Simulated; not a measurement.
**HfBe2: single points about a listed cell**

Aim: see how energy, forces, stress and gap of HfBe2 answer to moves of single atoms, further strains and shifts, distortions that keep the symmetry. Nothing is relaxed unless a step says so.

Program: an electronic-structure code. Level of theory: DFT PBEsol, scalar-relativistic, plane waves, PAW. These are calculated values, not measurements.

**1. The structure to begin with**

It takes space group P6/mmm (No. 191, hexagonal). Conventional cell: a = 3.780 Å, b = 3.780 Å, c = 3.170 Å, α = 90.00°, β = 90.00°, γ = 120.00°. Hf (site symmetry 6/mmm) has 12 Be at 2.70 Å as nearest neighbours. Around Be (site symmetry -6m2) lie 3 Be at 2.18 Å.

As a file:

```cif
data_structure
_symmetry_space_group_name_H-M 'P6/mmm'
_symmetry_Int_Tables_number 191
_cell_length_a 3.7795
_cell_length_b 3.7795
_cell_length_c 3.1700
_cell_angle_alpha 90.000
_cell_angle_beta 90.000
_cell_angle_gamma 120.000
_cell_volume 39.22
loop_
_atom_site_label
_atom_site_type_symbol
_atom_site_symmetry_multiplicity
_atom_site_Wyckoff_symbol
_atom_site_fract_x
_atom_site_fract_y
_atom_site_fract_z
_atom_site_occupancy
Hf1 Hf 1 a 0.00000 0.00000 0.00000 1
Be1 Be 2 d 0.33333 0.66667 0.50000 1
```

The structure comes from the Materials Project (structure only).

**2. A single atom displaced**

The change: atom 2 (Be) moved by 0.15 Å.

Contents of input.yaml:

```yaml
crystal:
  lattice:
    - [3.7795013321, 0.0, 0.0]
    - [-1.8897506661, 3.2731441672, 0.0]
    - [0.0, 0.0, 3.1699582]
  atoms:
    - { symbol: Hf, position: [0.0, 0.0, 0.0] }
    - { symbol: Be, position: [0.33333333, 0.66666667, 0.5473192359] }
    - { symbol: Be, position: [0.66666667, 0.33333333, 0.5] }
basis:
  ecutwfc: 420
kpoints:
  mp_grid: { grid: [12, 12, 12] }
hamiltonian:
  xc: pbesol
scf:
  occupations: { method: gaussian, width: 0.1 }
output:
  forces: true
  stress: true
  eigenvalues: true
  populations: true
```

The run is started by

```bash
$ dft run input.yaml --threads 1 --pin off --max-ram 1331MiB --backend cpu --events-out ev --progress --plain --runs-dir out
```

The log of the run, cut to the lines that bear on the results:

```text
Warning: RAYON_NUM_THREADS=1 ignored (pool sized by the plan → 1); use --threads N
[...]
Pseudopotentials: kind: paw
Pseudopotential: Hf, paw, valence charge 26, recommended cutoff 420 eV (normal), Hf.paw
Pseudopotential: Be, paw, valence charge 2, recommended cutoff 420 eV (normal), Be.paw
Functional definition: PBEsol
[...]
Crystal: 3 atoms, lattice volume = 39.215 Å³
Basis set: ecut = 420 eV, 767 PW (Γ), exchange–correlation on 54×54×48 points (8 copies of the dense FFT grid, shifted against one another)
Bands: 19, of which v1, the nominal top of the filled ones, is band 15 counted from 1 (14 counted from 0)
Symmetry: 6 space group operations
Space group: P3m1 (ITA 156), of the structure as read, at distance tolerance 3.4e-5 Å
k-points: 193 of 1728 (time reversal used)
[...]
SCF iter   1: F=—  HF=-15779.162395 eV  |F-HF|=—  |Δ(HF+E_count)|=         —  Δρ=6.52e-3  dr2=2.67e-2  ethr=1.77e-3  ⟨swp⟩=5.0  Hψ=15772  notcnv=0
[...]
SCF iter   6: F=-15779.154639 eV  HF=-15779.154639 eV  |F-HF|=6.94e-8  |Δ(HF+E_count)|=   7.03e-7  Δρ=1.16e-5  dr2=8.09e-8  ethr=3.33e-10  ⟨swp⟩=6.1  Hψ=17488  notcnv=0
[...]
SCF converged after 6 iterations
Free energy (F): -15779.154639 eV
[...]
E sigma→0 (E₀):  -15779.150265 eV
Entropy (-TS):   -0.008748 eV (-2.916 meV/atom)
Fermi energy:    13.424207 eV
[...]
--- Forces (eV/Å), atoms counted from 1 ---
  atom   1  Hf     0.00000000     0.00000000     0.58065431
  atom   2  Be    -0.00000000    -0.00000000    -0.78820844
  atom   3  Be     0.00000000    -0.00000000     0.20759100
[...]
--- Stress (GPa, compression-positive) ---
       -1.749827       0.000000       0.000000
        0.000000      -1.749827      -0.000000
        0.000000      -0.000000      -2.526312
  P = ⅓ Tr σ = -2.0087 GPa (-20.087 kbar)
--- Band table (eV; the first three rows and the last of 193) ---
  k-point 0: bands = ["-47.7598", "-16.4335", "-16.4335", "-16.1595", "2.2340", "2.2588", "2.2719", "2.2719", "2.2788", "2.2788", "2.3150", "5.3992", "12.3723", "12.3723", "12.9404", "17.3612", "17.9365", "17.9365", "19.1639"]
[...]
--- Löwdin populations: 3 sites ---
  site symbol       q [e]
     0     Hf     26.8543
     1     Be      0.9512
     2     Be      0.9508
  spilling = 0.041456 (of n_electrons = 30.000000)
```

Wall time 19 s (1 thread of an Arm CPU, shared host); peak memory 0.42 GiB.

Site by site:

```
atom  Löwdin electrons
 Hf1             26.85
 Be2              0.95
 Be3              0.95
```

The Löwdin counts miss 1.24 of the 30 electrons, which the atomic orbitals do not span, so they are no charges.

**3. A change within the space group**

The change: strain xx, yy, zz, yz, xz, xy = -0.5, -0.5, +2.5, +0.0, +0.0, +0.0 %.

Contents of input.yaml:

```yaml
crystal:
  lattice:
    - [3.7615109058, 0.0, 0.0]
    - [-1.8807554529, 3.257564001, 0.0]
    - [0.0, 0.0, 3.249967945]
  atoms:
    - { symbol: Hf, position: [0.0, 0.0, 0.0] }
    - { symbol: Be, position: [0.33333333, 0.66666667, 0.5] }
    - { symbol: Be, position: [0.66666667, 0.33333333, 0.5] }
basis:
  ecutwfc: 420
kpoints:
  mp_grid: { grid: [12, 12, 14] }
hamiltonian:
  xc: pbesol
scf:
  occupations: { method: gaussian, width: 0.1 }
output:
  forces: true
  stress: true
  eigenvalues: true
  populations: true
```

The run is started by

```bash
$ dft run input.yaml --threads 1 --pin off --max-ram 1331MiB --backend cpu --events-out ev --progress --plain --runs-dir out
```

The log of the run, cut to the lines that bear on the results:

```text
Warning: RAYON_NUM_THREADS=1 ignored (pool sized by the plan → 1); use --threads N
[...]
[... 4 set-up lines as earlier in the session ...]
[...]
Crystal: 3 atoms, lattice volume = 39.823 Å³
Basis set: ecut = 420 eV, 803 PW (Γ), exchange–correlation on 54×54×48 points (8 copies of the dense FFT grid, shifted against one another)
Bands: 19, of which v1, the nominal top of the filled ones, is band 15 counted from 1 (14 counted from 0)
Symmetry: 24 space group operations
Space group: P6/mmm (ITA 191), of the structure as read, at distance tolerance 3.4e-5 Å
k-points: 152 of 2016
[...]
SCF iter   1: F=—  HF=-15779.199161 eV  |F-HF|=—  |Δ(HF+E_count)|=         —  Δρ=6.18e-3  dr2=2.53e-2  ethr=1.77e-3  ⟨swp⟩=5.1  Hψ=12342  notcnv=0
[...]
SCF converged after 6 iterations
Free energy (F): -15779.191755 eV
[...]
E sigma→0 (E₀):  -15779.188452 eV
Entropy (-TS):   -0.006607 eV (-2.202 meV/atom)
Fermi energy:    13.174363 eV
[...]
--- Forces (eV/Å), atoms counted from 1 ---
  atom   1  Hf     0.00000000    -0.00000000     0.00000000
  atom   2  Be     0.00000000    -0.00000000    -0.00000000
  atom   3  Be     0.00000000     0.00000000     0.00000000
[...]
--- Stress (GPa, compression-positive) ---
       -2.987825       0.000000       0.000000
        0.000000      -2.987825       0.000000
        0.000000       0.000000      -6.950142
  P = ⅓ Tr σ = -4.3086 GPa (-43.086 kbar)
--- Band table (eV; the first three rows and the last of 152) ---
  k-point 0: bands = ["-48.0834", "-16.7323", "-16.7323", "-16.5236", "1.9097", "1.9342", "1.9439", "1.9439", "1.9527", "1.9527", "1.9809", "5.2096", "12.3162", "12.3162", "12.7767", "16.5590", "17.5358", "17.5358", "18.9638"]
[...]
--- Löwdin populations: 3 sites ---
  site symbol       q [e]
     0     Hf     26.8168
     1     Be      0.9624
     2     Be      0.9624
  spilling = 0.041949 (of n_electrons = 30.000000)
```

It took 8.2 s on 1 thread of an Arm CPU, shared host; peak memory 0.37 GiB.

Per atom:

```
atom  Löwdin electrons
 Hf1             26.82
 Be2              0.96
 Be3              0.96
```

The Löwdin counts miss 1.26 of the 30 electrons, which the atomic orbitals do not span, so they are no charges.

**4. A distortion that keeps the symmetry**

What differs from the listed cell: strain xx, yy, zz, yz, xz, xy = +0.2, +0.2, -1.3, +0.0, +0.0, +0.0 %.

Contents of input.yaml:

```yaml
crystal:
  lattice:
    - [3.7879296201, 0.0, 0.0]
    - [-1.8939648101, 3.2804432787, 0.0]
    - [0.0, 0.0, 3.1294778338]
  atoms:
    - { symbol: Hf, position: [0.0, 0.0, 0.0] }
    - { symbol: Be, position: [0.33333333, 0.66666667, 0.5] }
    - { symbol: Be, position: [0.66666667, 0.33333333, 0.5] }
basis:
  ecutwfc: 420
kpoints:
  mp_grid: { grid: [12, 12, 12] }
hamiltonian:
  xc: pbesol
scf:
  occupations: { method: gaussian, width: 0.1 }
output:
  forces: true
  stress: true
  eigenvalues: true
```

The run is started by

```bash
$ dft run input.yaml --threads 1 --pin off --max-ram 1331MiB --backend cpu --events-out ev --progress --plain --runs-dir out
```

The log of the run, cut to the lines that bear on the results:

```text
Warning: RAYON_NUM_THREADS=1 ignored (pool sized by the plan → 1); use --threads N
[...]
[... 4 set-up lines as earlier in the session ...]
[...]
Crystal: 3 atoms, lattice volume = 38.887 Å³
Basis set: ecut = 420 eV, 755 PW (Γ), exchange–correlation on 54×54×48 points (8 copies of the dense FFT grid, shifted against one another)
Bands: 19, of which v1, the nominal top of the filled ones, is band 15 counted from 1 (14 counted from 0)
[... 2 set-up lines as earlier in the session ...]
k-points: 133 of 1728
[...]
SCF iter   1: F=—  HF=-15779.224397 eV  |F-HF|=—  |Δ(HF+E_count)|=         —  Δρ=6.80e-3  dr2=2.88e-2  ethr=1.77e-3  ⟨swp⟩=5.0  Hψ=10770  notcnv=0
[...]
SCF iter   6: F=-15779.216099 eV  HF=-15779.216099 eV  |F-HF|=7.37e-8  |Δ(HF+E_count)|=   7.48e-7  Δρ=1.18e-5  dr2=8.72e-8  ethr=3.33e-10  ⟨swp⟩=5.9  Hψ=11823  notcnv=0
[...]
SCF converged after 6 iterations
Free energy (F): -15779.216099 eV
[...]
E sigma→0 (E₀):  -15779.211803 eV
Entropy (-TS):   -0.008591 eV (-2.864 meV/atom)
Fermi energy:    13.557527 eV
[...]
--- Forces (eV/Å), atoms counted from 1 ---
  atom   1  Hf     0.00000000     0.00000000     0.00000000
  atom   2  Be     0.00000000     0.00000000    -0.00000000
  atom   3  Be    -0.00000000    -0.00000000     0.00000000
[...]
--- Stress (GPa, compression-positive) ---
       -1.755426      -0.000000       0.000000
       -0.000000      -1.755426       0.000000
        0.000000       0.000000      -0.247886
  P = ⅓ Tr σ = -1.2529 GPa (-12.529 kbar)
--- Band table (eV; the first three rows and the last of 133) ---
  k-point 0: bands = ["-47.5949", "-16.2776", "-16.2776", "-15.9670", "2.3993", "2.4241", "2.4400", "2.4400", "2.4454", "2.4454", "2.4865", "5.4990", "12.4356", "12.4356", "13.0848", "17.6427", "18.2219", "18.2219", "19.2035"]
[...]
```

Run time: 5.8 s. Hardware: 1 thread of an Arm CPU, shared host; peak memory 0.36 GiB.

**5. A distortion of lower symmetry**

What differs from the listed cell: strain xx, yy, zz, yz, xz, xy = +4.0, +4.0, +2.5, +0.0, +0.0, +0.0 %; atoms moved by 0.15 Å root mean square, at most 0.21 Å.

Contents of input.yaml:

```yaml
crystal:
  lattice:
    - [3.9301522552, 0.0, 0.0]
    - [-1.9650761277, 3.4036116937, 0.0]
    - [0.0, 0.0, 3.2487633609]
  atoms:
    - { symbol: Hf, position: [0.0, 0.0, -0.0669195052] }
    - { symbol: Be, position: [0.33333333, 0.66666667, 0.5334597526] }
    - { symbol: Be, position: [0.66666667, 0.33333333, 0.5334597526] }
basis:
  ecutwfc: 420
kpoints:
  mp_grid: { grid: [12, 12, 14] }
hamiltonian:
  xc: pbesol
scf:
  occupations: { method: gaussian, width: 0.1 }
output:
  forces: true
  stress: true
  eigenvalues: true
```

The run is started by

```bash
$ dft run input.yaml --threads 1 --pin off --max-ram 1331MiB --backend cpu --events-out ev --progress --plain --runs-dir out
```

The log of the run, cut to the lines that bear on the results:

```text
Warning: RAYON_NUM_THREADS=1 ignored (pool sized by the plan → 1); use --threads N
[...]
[... 4 set-up lines as earlier in the session ...]
[...]
Crystal: 3 atoms, lattice volume = 43.458 Å³
Basis set: ecut = 420 eV, 875 PW (Γ), exchange–correlation on 54×54×48 points (8 copies of the dense FFT grid, shifted against one another)
Bands: 19, of which v1, the nominal top of the filled ones, is band 15 counted from 1 (14 counted from 0)
Symmetry: 12 space group operations
Space group: P6mm (ITA 183), of the structure as read, at distance tolerance 3.5e-5 Å
k-points: 152 of 2016 (time reversal used)
[...]
SCF iter   1: F=—  HF=-15778.710218 eV  |F-HF|=—  |Δ(HF+E_count)|=         —  Δρ=4.80e-3  dr2=1.60e-2  ethr=1.77e-3  ⟨swp⟩=5.1  Hψ=12357  notcnv=0
[...]
SCF iter   6: F=-15778.705883 eV  HF=-15778.705883 eV  |F-HF|=4.20e-8  |Δ(HF+E_count)|=   5.03e-8  Δρ=9.20e-6  dr2=5.18e-8  ethr=3.33e-10  ⟨swp⟩=5.9  Hψ=13479  notcnv=0
[...]
SCF converged after 6 iterations
Free energy (F): -15778.705883 eV
[...]
E sigma→0 (E₀):  -15778.701369 eV
Entropy (-TS):   -0.009028 eV (-3.009 meV/atom)
Fermi energy:    11.909226 eV
[...]
--- Forces (eV/Å), atoms counted from 1 ---
  atom   1  Hf     0.00000000     0.00000000     1.85407254
  atom   2  Be    -0.00000000    -0.00000000    -0.92693996
  atom   3  Be    -0.00000000     0.00000000    -0.92693996
[...]
--- Stress (GPa, compression-positive) ---
       -9.569060       0.000000      -0.000000
       -0.000000      -9.569060      -0.000000
       -0.000000      -0.000000      -8.841990
  P = ⅓ Tr σ = -9.3267 GPa (-93.267 kbar)
--- Band table (eV; the first three rows and the last of 152) ---
  k-point 0: bands = ["-49.6141", "-18.2689", "-18.2689", "-18.0284", "0.3820", "0.4002", "0.4106", "0.4106", "0.4189", "0.4189", "0.4482", "4.2708", "10.8169", "10.8169", "11.2930", "15.6414", "15.6414", "16.4142", "17.4248"]
[...]
```

It took 12 s on 1 thread of an Arm CPU, shared host; peak memory 0.41 GiB.

[end of part 1 of 2]
